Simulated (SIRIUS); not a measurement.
# AlBW (P1) in SIRIUS: notebook, part 2 of 2

SIRIUS 7.12.0.

**3. Single point, PBE (atoms moved at random, drawn with an rms of 0.05 Å)**

sirius.json

```json
{
  "control": {
    "processing_unit": "cpu",
    "verbosity": 2,
    "num_bands_to_print": 29,
    "print_forces": true,
    "print_stress": true
  },
  "parameters": {
    "electronic_structure_method": "pseudopotential",
    "xc_functionals": ["XC_GGA_X_PBE", "XC_GGA_C_PBE"],
    "gk_cutoff": 8.8,
    "pw_cutoff": 17.6,
    "ngridk": [9, 9, 9],
    "shiftk": [0, 0, 0],
    "smearing": "fermi_dirac",
    "smearing_width": 0.0018374661,
    "num_bands": 29,
    "num_mag_dims": 0,
    "num_dft_iter": 100,
    "energy_tol": 1e-08,
    "density_tol": 1e-06
  },
  "iterative_solver": {
    "type": "davidson",
    "min_tolerance": 1e-10
  },
  "mixer": {
    "type": "anderson",
    "beta": 0.7,
    "max_history": 8
  },
  "settings": {
    "tol_ne": 1e-10,
    "pseudo_grid_cutoff": 6.5
  },
  "unit_cell": {
    "lattice_vectors": [
      [3.025073580301, -13.139171258217, 0.0],
      [3.025073580301, 13.139171258217, 0.0],
      [0.0, 0.0, 5.861930438589]
    ],
    "atom_coordinate_units": "lattice",
    "atom_types": ["Al", "B", "W"],
    "atom_files": {
      "W": "W.json",
      "B": "B.json",
      "Al": "Al.json"
    },
    "atoms": {
      "Al": [
        [0.694717, 0.300514, 0.241098],
        [0.299391, 0.700491, 0.755665]
      ],
      "B": [
        [0.540071, 0.463831, 0.26094],
        [0.471528, 0.544299, 0.754306]
      ],
      "W": [
        [0.069852, 0.881599, 0.768353],
        [0.919979, 0.099099, 0.240037]
      ]
    }
  }
}
```

Potentials or basis: PseudoDojo 0.4.1 PBE standard (scalar relativistic).

Launch:

```console
> upf_to_json W.upf
> upf_to_json B.upf
> upf_to_json Al.upf
> OMP_NUM_THREADS=4 sirius.scf --input=sirius.json --output=out.json --task=0
```

The program printed:

```text
[info] SIRIUS version : 7.12.0
[info] number of MPI ranks           : 1
[info] MPI grid                      : 1 1
[info] maximum number of OMP threads : 4
[fft] FFT context for density and potential
[fft] =====================================
[fft]   comm size                             : 1
[fft]   plane wave cutoff                     : 17.6
[fft]   grid size                             : 80 80 36   total : 230400
[fft]   grid limits                           : -39 40   -39 40   -17 18
[fft]   number of G-vectors within the cutoff : 21473
[fft]   local number of G-vectors             : 21473
[fft]   number of G-shells                    : 5921
[fft] FFT context for coarse grid
[fft] =====================================
[fft]   comm size                             : 1
[fft]   plane wave cutoff                     : 17.6
[fft]   grid size                             : 80 80 36   total : 230400
[fft]   grid limits                           : -39 40   -39 40   -17 18
[fft]   number of G-vectors within the cutoff : 21473
[fft]   local number of G-vectors             : 21473
[fft]   number of G-shells                    : 5921
[unit cell] lattice vectors
[unit cell]   a1 :       3.0250735803    -13.1391712582      0.0000000000
[unit cell]   a2 :       3.0250735803     13.1391712582      0.0000000000
[unit cell]   a3 :       0.0000000000      0.0000000000      5.8619304386
[unit cell] reciprocal lattice vectors
[unit cell]   b1 :       1.0385177650     -0.2391012791      0.0000000000
[unit cell]   b2 :       1.0385177650      0.2391012791     -0.0000000000
[unit cell]   b3 :      -0.0000000000      0.0000000000      1.0718628228
[unit cell] unit cell volume :       465.98782746 [a.u.^3]
[unit cell] 1/sqrt(omega)    :         0.04632471
[unit cell] MT volume        :         0.00000000 ( 0.00%)
[unit cell] IT volume        :       465.98782746 (100.00%)
[unit cell] number of atom types : 3
[unit cell] type id : 0 symbol : Al mt_radius :  18.750000 num_atoms : 2
[unit cell] type id : 1 symbol :  B mt_radius :  15.330000 num_atoms : 2
[unit cell] type id : 2 symbol :  W mt_radius :  13.950000 num_atoms : 2
[unit cell] total number of atoms : 6
[unit cell] number of symmetry classes : 6
[unit cell] number of PAW atoms : 0
[unit cell] atom id  type id  class id             position                      vector_field
[unit cell] ------------------------------------------------------------------------------------------
[... 498 lines left out ...]
[ground_state]     0.041447   -0.046027-6004.064281
[ground_state] === stress_core ===
[ground_state] 11643.397482   -0.017352   -0.093740
[ground_state]    -0.01735211651.098038   -0.220750
[ground_state]    -0.093740   -0.22075011642.010411
[ground_state] === stress_nonloc ===
[ground_state] -20573.446528   -4.187930    0.466338
[ground_state]    -4.187930-20637.602098    5.295925
[ground_state]     0.466338    5.295925-20574.965163
[ground_state] === stress_us_nl ===
[ground_state] -20573.446528   -4.187930    0.466338
[ground_state]    -4.187930-20637.602098    5.295925
[ground_state]     0.466338    5.295925-20574.965163
[ground_state] === stress_total ===
[ground_state]   -47.729017  -13.931268    4.182137
[ground_state]   -13.931268  -56.268725    2.925521
[ground_state]     4.182137    2.925521  -42.225642
[ground_state] ==== total Forces in Ha/bohr =====
[ground_state] atom:    0, force:      -0.0055385     -0.0227773      0.0107419
[ground_state] atom:    1, force:       0.0004037      0.0017103     -0.0051767
[ground_state] atom:    2, force:      -0.0089190      0.0163357      0.0004035
[ground_state] atom:    3, force:      -0.0039678     -0.0121914     -0.0040650
[ground_state] atom:    4, force:       0.0232690      0.0199309     -0.0165002
[ground_state] atom:    5, force:      -0.0052475     -0.0030070      0.0145965
[ground_state] ==== ultrasoft contribution from Qij =====
[ground_state] atom:    0, force:       0.0000000      0.0000000      0.0000000
[ground_state] atom:    1, force:       0.0000000      0.0000000      0.0000000
[ground_state] atom:    2, force:       0.0000000      0.0000000      0.0000000
[ground_state] atom:    3, force:       0.0000000      0.0000000      0.0000000
[ground_state] atom:    4, force:       0.0000000      0.0000000      0.0000000
[ground_state] atom:    5, force:       0.0000000      0.0000000      0.0000000
[ground_state] ==== non-local contribution from Beta-projector =====
[ground_state] atom:    0, force:      -0.0136141     -0.0409135      0.0221915
[ground_state] atom:    1, force:       0.0044202      0.0035109     -0.0126911
[ground_state] atom:    2, force:      -0.0181463      0.0488974     -0.0004425
[ground_state] atom:    3, force:      -0.0085274     -0.0525760     -0.0077174
[ground_state] atom:    4, force:      -0.0150265     -0.0699468      0.0076697
[ground_state] atom:    5, force:       0.0084274      0.0621045     -0.0070407
[ground_state] ==== contribution from local potential =====
[ground_state] atom:    0, force:       0.0827205      2.1313668     -0.0904365
[ground_state] atom:    1, force:      -0.0353722     -1.7343758      0.0566178
[ground_state] atom:    2, force:       0.1773982      1.0744358     -0.0677024
[ground_state] atom:    3, force:       0.0836607     -1.1837461      0.0991884
[ground_state] atom:    4, force:      -0.2391119     10.6249296      0.1563716
[ground_state] atom:    5, force:      -0.0307494    -10.8685073     -0.1558031
[ground_state] ==== contribution from core density =====
[ground_state] atom:    0, force:       0.0011278      0.0045890     -0.0017792
[ground_state] atom:    1, force:      -0.0003849     -0.0015073      0.0010828
[ground_state] atom:    2, force:       0.0008894     -0.0010387     -0.0000023
[ground_state] atom:    3, force:       0.0003904      0.0010750      0.0003188
[ground_state] atom:    4, force:       0.0034041      0.0079053     -0.0016577
[ground_state] atom:    5, force:      -0.0015061     -0.0062019      0.0018323
[ground_state] ==== Ewald forces from ions =====
[ground_state] atom:    0, force:      -0.0757726     -2.1178195      0.0807661
[ground_state] atom:    1, force:       0.0317406      1.7340824     -0.0501862
[ground_state] atom:    2, force:      -0.1690603     -1.1059588      0.0685507
[ground_state] atom:    3, force:      -0.0794916      1.2230555     -0.0958548
[ground_state] atom:    4, force:       0.2740034    -10.5429568     -0.1788838
[ground_state] atom:    5, force:       0.0185806     10.8095972      0.1756080
[~DFT_ground_state] local op. applied: 501074
[~DFT_ground_state] evp. work count: 69543.7
[~DFT_ground_state] number of iterative solver steps: 21945
```

Hardware: 4 threads of Intel Xeon Platinum 8259CL at 2.50GHz (Skylake/Cascade Lake), shared host.

Results:

| Item | Value |
| --- | --- |
| Free energy | -4415.9086 eV |
| Pressure | 4.9 GPa |
| Largest force | 1.789 eV/Å |
| Band gap on the k mesh | none (metal or under the smearing width) |

Forces in eV/Å, atoms in the order of the input:
```
Al  -0.285 -1.171  0.552
Al   0.021  0.088 -0.266
B   -0.459  0.840  0.021
B   -0.204 -0.627 -0.209
W    1.197  1.025 -0.848
W   -0.270 -0.155  0.751
```

The run has no spin-orbit coupling, so splittings on W are missing.
